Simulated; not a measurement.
# GaN: biaxial against axial strain, part 2 of 2

The task, for GaN: strain the cell in the xy plane and along z independently.

DFT PBEsol, scalar-relativistic, plane waves, PAW. The steps go on from the part before.

### 16 p = -0.040, q = 0.080

input.yaml reads:

```yaml
crystal:
  lattice:
    - [0.0, 2.1633605832, 2.4337806561]
    - [2.1633605832, 0.0, 2.4337806561]
    - [2.1633605832, 2.1633605832, 0.0]
  atoms:
    - { symbol: Ga, position: [0.0, 0.0, 0.0] }
    - { symbol: "N", position: [0.75, 0.75, 0.75] }
basis:
  ecutwfc: 420
kpoints:
  mp_grid: { grid: [10, 10, 10] }
hamiltonian:
  xc: pbesol
scf:
  occupations: { method: gaussian, width: 0.05 }
output:
  forces: true
  stress: true
  eigenvalues: true
```

Standard output (excerpt; [...] marks lines left out):

```text
Warning: RAYON_NUM_THREADS=1 ignored (pool sized by the plan → 1); use --threads N
[...]
Pseudopotentials: kind: paw
Pseudopotential: Ga, paw, valence charge 13, recommended cutoff 420 eV (normal), Ga.paw
Pseudopotential: N, paw, valence charge 5, recommended cutoff 420 eV (normal), N.paw
Functional definition: PBEsol
[...]
Crystal: 2 atoms, lattice volume = 22.781 Å³
Basis set: ecut = 420 eV, 445 PW (Γ), exchange–correlation on 48×48×48 points (8 copies of the dense FFT grid, shifted against one another)
Bands: 13, of which v1, the nominal top of the filled ones, is band 9 counted from 1 (8 counted from 0)
Symmetry: 8 space group operations
Space group: I-4m2 (ITA 119), of the structure as read, at distance tolerance 2.8e-5 Å
k-points: 102 of 1000 (time reversal used)
[...]
SCF iter   1: F=—  HF=-4122.747067 eV  |F-HF|=—  |Δ(HF+E_count)|=         —  Δρ=1.23e-2  dr2=3.36e-2  ethr=1.77e-3  ⟨swp⟩=5.3  Hψ=7101  notcnv=0
[...]
SCF iter   6: F=-4122.737428 eV  HF=-4122.737428 eV  |F-HF|=6.20e-10  |Δ(HF+E_count)|=   1.19e-8  Δρ=3.92e-6  dr2=1.31e-9  ethr=5.56e-10  ⟨swp⟩=4.6  Hψ=5135  notcnv=0
[...]
SCF converged after 6 iterations
Free energy (F): -4122.737428 eV
[...]
E sigma→0 (E₀):  -4122.737428 eV
Fermi energy:    10.514852 eV
[...]
--- Forces (eV/Å), atoms counted from 1 ---
  atom   1  Ga     0.00000000     0.00000000     0.00000000
  atom   2  N     -0.00000000    -0.00000000     0.00000000
[...]
--- Stress (GPa, compression-positive) ---
        5.226215      -0.000000       0.000000
       -0.000000       5.226215      -0.000000
       -0.000000      -0.000000     -13.832264
  P = ⅓ Tr σ = -1.1266 GPa (-11.266 kbar)
--- Band table (eV; the first three rows and the last of 102) ---
  k-point 0: bands = ["-6.3551", "-4.0188", "-3.8797", "-3.8797", "-3.6199", "-3.6136", "9.1238", "9.8114", "9.8114", "11.2171", "19.8044", "19.8044", "20.0857"]
[...]
```

Wall time 3 s (1 thread of an Arm CPU, shared host); peak memory 0.31 GiB.

### 17 p = 0.000, q = -0.040

input.yaml: that of step 16 with these lines changed.

```diff
@@ -2,5 +2,5 @@
   lattice:
-    - [0.0, 2.1633605832, 2.4337806561]
-    - [2.1633605832, 0.0, 2.4337806561]
-    - [2.1633605832, 2.1633605832, 0.0]
+    - [0.0, 2.2535006075, 2.1633605832]
+    - [2.2535006075, 0.0, 2.1633605832]
+    - [2.2535006075, 2.2535006075, 0.0]
   atoms:
```

Standard output (excerpt; [...] marks lines left out):

```text
[...]
SCF converged after 6 iterations
Free energy (F): -4122.809893 eV
[...]
E sigma→0 (E₀):  -4122.809893 eV
Fermi energy:    11.165054 eV
[...]
--- Forces (eV/Å), atoms counted from 1 ---
  atom   1  Ga    -0.00000000     0.00000000     0.00000000
  atom   2  N      0.00000000     0.00000000     0.00000000
[...]
--- Stress (GPa, compression-positive) ---
        5.484415      -0.000000      -0.000000
       -0.000000       5.484415       0.000000
        0.000000       0.000000       9.879430
  P = ⅓ Tr σ = 6.9494 GPa (69.494 kbar)
--- Band table (eV; the first three rows and the last of 102) ---
  k-point 0: bands = ["-6.1367", "-3.4010", "-3.4010", "-3.3573", "-3.0287", "-3.0219", "10.0850", "10.0850", "10.2650", "12.0651", "20.5418", "20.6480", "20.6480"]
[...]
```

Wall time 2.7 s (1 thread of an Arm CPU, shared host); peak memory 0.31 GiB.

### 18 At p = 0.000, q = 0.040

input.yaml: that of step 17 with these lines changed.

```diff
@@ -2,4 +2,4 @@
   lattice:
-    - [0.0, 2.2535006075, 2.1633605832]
-    - [2.2535006075, 0.0, 2.1633605832]
+    - [0.0, 2.2535006075, 2.3436406318]
+    - [2.2535006075, 0.0, 2.3436406318]
     - [2.2535006075, 2.2535006075, 0.0]
```

Standard output (excerpt; [...] marks lines left out):

```text
[...]
SCF converged after 6 iterations
Free energy (F): -4122.798612 eV
[...]
E sigma→0 (E₀):  -4122.798612 eV
Fermi energy:    9.663327 eV
[...]
--- Forces (eV/Å), atoms counted from 1 ---
  atom   1  Ga    -0.00000000    -0.00000000     0.00000000
  atom   2  N      0.00000000     0.00000000     0.00000000
[...]
--- Stress (GPa, compression-positive) ---
       -5.990081       0.000000       0.000000
       -0.000000      -5.990081       0.000000
        0.000000       0.000000     -11.387430
  P = ⅓ Tr σ = -7.7892 GPa (-77.892 kbar)
--- Band table (eV; the first three rows and the last of 102) ---
  k-point 0: bands = ["-6.6686", "-4.5515", "-4.5112", "-4.5112", "-4.2435", "-4.2432", "8.7959", "8.9898", "8.9898", "10.3356", "18.8601", "18.8601", "18.9637"]
[...]
```

Run time: 2.9 s. Hardware: 1 thread of an Arm CPU, shared host; peak memory 0.31 GiB.

### 19 At p = 0.040, q = -0.080

input.yaml: that of step 18 with these lines changed.

```diff
@@ -2,5 +2,5 @@
   lattice:
-    - [0.0, 2.2535006075, 2.3436406318]
-    - [2.2535006075, 0.0, 2.3436406318]
-    - [2.2535006075, 2.2535006075, 0.0]
+    - [0.0, 2.3436406318, 2.0732205589]
+    - [2.3436406318, 0.0, 2.0732205589]
+    - [2.3436406318, 2.3436406318, 0.0]
   atoms:
```

Standard output (excerpt; [...] marks lines left out):

```text
[...]
SCF converged after 6 iterations
Free energy (F): -4122.762206 eV
[...]
E sigma→0 (E₀):  -4122.762206 eV
Fermi energy:    10.570874 eV
[...]
--- Forces (eV/Å), atoms counted from 1 ---
  atom   1  Ga    -0.00000000    -0.00000000    -0.00000000
  atom   2  N      0.00000000    -0.00000000     0.00000000
[...]
--- Stress (GPa, compression-positive) ---
       -5.103856      -0.000000       0.000000
        0.000000      -5.103856       0.000000
       -0.000000       0.000000       6.335092
  P = ⅓ Tr σ = -1.2909 GPa (-12.909 kbar)
--- Band table (eV; the first three rows and the last of 102) ---
  k-point 0: bands = ["-6.3547", "-3.9508", "-3.9508", "-3.8386", "-3.6134", "-3.5984", "9.4291", "9.4291", "9.8909", "11.2509", "19.7076", "20.0371", "20.0371"]
[...]
```

It took 2.8 s on 1 thread of an Arm CPU, shared host; peak memory 0.31 GiB.

### 20 p = 0.040, q = 0.000

input.yaml: that of step 19 with these lines changed.

```diff
@@ -2,4 +2,4 @@
   lattice:
-    - [0.0, 2.3436406318, 2.0732205589]
-    - [2.3436406318, 0.0, 2.0732205589]
+    - [0.0, 2.3436406318, 2.2535006075]
+    - [2.3436406318, 0.0, 2.2535006075]
     - [2.3436406318, 2.3436406318, 0.0]
```

Standard output (excerpt; [...] marks lines left out):

```text
[...]
SCF converged after 6 iterations
Free energy (F): -4122.736471 eV
[...]
E sigma→0 (E₀):  -4122.736471 eV
Fermi energy:    9.000676 eV
[...]
--- Forces (eV/Å), atoms counted from 1 ---
  atom   1  Ga    -0.00000000     0.00000000    -0.00000000
  atom   2  N      0.00000000     0.00000000     0.00000000
[...]
--- Stress (GPa, compression-positive) ---
      -14.810051       0.000000      -0.000000
        0.000000     -14.810051       0.000000
        0.000000       0.000000     -10.177537
  P = ⅓ Tr σ = -13.2659 GPa (-132.659 kbar)
--- Band table (eV; the first three rows and the last of 102) ---
  k-point 0: bands = ["-6.9168", "-5.0762", "-5.0762", "-5.0412", "-4.8168", "-4.8163", "8.3083", "8.3083", "8.4729", "9.5284", "18.0215", "18.1311", "18.1311"]
[...]
```

Run time: 3.2 s. Hardware: 1 thread of an Arm CPU, shared host; peak memory 0.32 GiB.

### 21 At p = 0.040, q = 0.080

input.yaml: that of step 20 with these lines changed.

```diff
@@ -2,4 +2,4 @@
   lattice:
-    - [0.0, 2.3436406318, 2.2535006075]
-    - [2.3436406318, 0.0, 2.2535006075]
+    - [0.0, 2.3436406318, 2.4337806561]
+    - [2.3436406318, 0.0, 2.4337806561]
     - [2.3436406318, 2.3436406318, 0.0]
```

Standard output (excerpt; [...] marks lines left out):

```text
[...]
SCF converged after 6 iterations
Free energy (F): -4122.518897 eV
[...]
E sigma→0 (E₀):  -4122.518897 eV
Fermi energy:    7.702040 eV
[...]
--- Forces (eV/Å), atoms counted from 1 ---
  atom   1  Ga     0.00000000    -0.00000000     0.00000000
  atom   2  N     -0.00000000    -0.00000000    -0.00000000
[...]
--- Stress (GPa, compression-positive) ---
      -19.551051       0.000000       0.000000
       -0.000000     -19.551051      -0.000000
        0.000000      -0.000000     -24.675785
  P = ⅓ Tr σ = -21.2593 GPa (-212.593 kbar)
--- Band table (eV; the first three rows and the last of 102) ---
  k-point 0: bands = ["-7.3824", "-6.1113", "-6.0792", "-6.0792", "-5.9002", "-5.8947", "7.2142", "7.3872", "7.3872", "8.0142", "16.5627", "16.5627", "16.6662"]
[...]
```

Wall time 3.5 s (1 thread of an Arm CPU, shared host); peak memory 0.32 GiB.

### 22 p = 0.080, q = -0.040

input.yaml: that of step 21 with these lines changed.

```diff
@@ -2,5 +2,5 @@
   lattice:
-    - [0.0, 2.3436406318, 2.4337806561]
-    - [2.3436406318, 0.0, 2.4337806561]
-    - [2.3436406318, 2.3436406318, 0.0]
+    - [0.0, 2.4337806561, 2.1633605832]
+    - [2.4337806561, 0.0, 2.1633605832]
+    - [2.4337806561, 2.4337806561, 0.0]
   atoms:
```

Standard output (excerpt; [...] marks lines left out):

```text
[...]
SCF converged after 6 iterations
Free energy (F): -4122.580990 eV
[...]
E sigma→0 (E₀):  -4122.580990 eV
Fermi energy:    8.484896 eV
[...]
--- Forces (eV/Å), atoms counted from 1 ---
  atom   1  Ga    -0.00000000     0.00000000     0.00000000
  atom   2  N      0.00000000     0.00000000     0.00000000
[...]
--- Stress (GPa, compression-positive) ---
      -21.861882       0.000000       0.000000
        0.000000     -21.861882       0.000000
       -0.000000       0.000000      -9.730743
  P = ⅓ Tr σ = -17.8182 GPa (-178.182 kbar)
--- Band table (eV; the first three rows and the last of 102) ---
  k-point 0: bands = ["-7.1083", "-5.5770", "-5.5770", "-5.4864", "-5.3347", "-5.3329", "7.7491", "7.7491", "8.1724", "8.7974", "17.2621", "17.6000", "17.6000"]
[...]
```

Wall time 3.3 s (1 thread of an Arm CPU, shared host); peak memory 0.32 GiB.

### 23 The scan collected

Energy above the undisturbed cell in meV/atom; points alike by symmetry are filled in, and a dash was not computed:

```
 p \ q  -0.080  -0.040  0.000  0.040  0.080
-0.080   482.7   321.5  212.4  151.6  135.4
-0.040   194.7       –   44.9      –   48.6
 0.000    57.1    12.3    0.0   18.0   64.3
 0.040    36.2       –   49.0      –  157.8
 0.080   104.7   126.8  169.1      –  309.3
```

Pressure in GPa:

```csv
p \ q,-0.080,-0.040,0.000,0.040,0.080
-0.080,77.8,58.4,42.0,28.2,16.7
-0.040,42.1,–,16.7,–,-1.1
0.000,16.6,6.9,-1.1,-7.8,-13.3
0.040,-1.3,–,-13.3,–,-21.3
0.080,-13.5,-17.8,-21.3,–,-26.2
```

Gap on the mesh in eV:

```
 p \ q  -0.080  -0.040  0.000  0.040  0.080
-0.080    3.23    2.89   2.54   2.18   1.78
-0.040    2.57       –   2.11      –   1.41
 0.000    1.96    1.80   1.66   1.35   1.02
 0.040    1.36       –   1.06      –   0.63
 0.080    0.78    0.62   0.48      –   0.23
```

### 24 Summary of results

This closing draws on all 2 parts.

| quantity | value |
| --- | --- |
| highest point | 482.7 meV/atom at (p, q) = (-0.080, -0.080) |
| lowest point away from the origin | 12.3 meV/atom at (0.000, -0.040) |

What this shows: No computed point lies below the origin. At |p| = |q| = 0.080, points where p and q have the same sign cost 396.0 meV/atom on average, those of opposite sign 120.0: stretching in the plane is cheaper with a contraction along z. The gap on the mesh runs from 0.23 to 3.23 eV over the map.
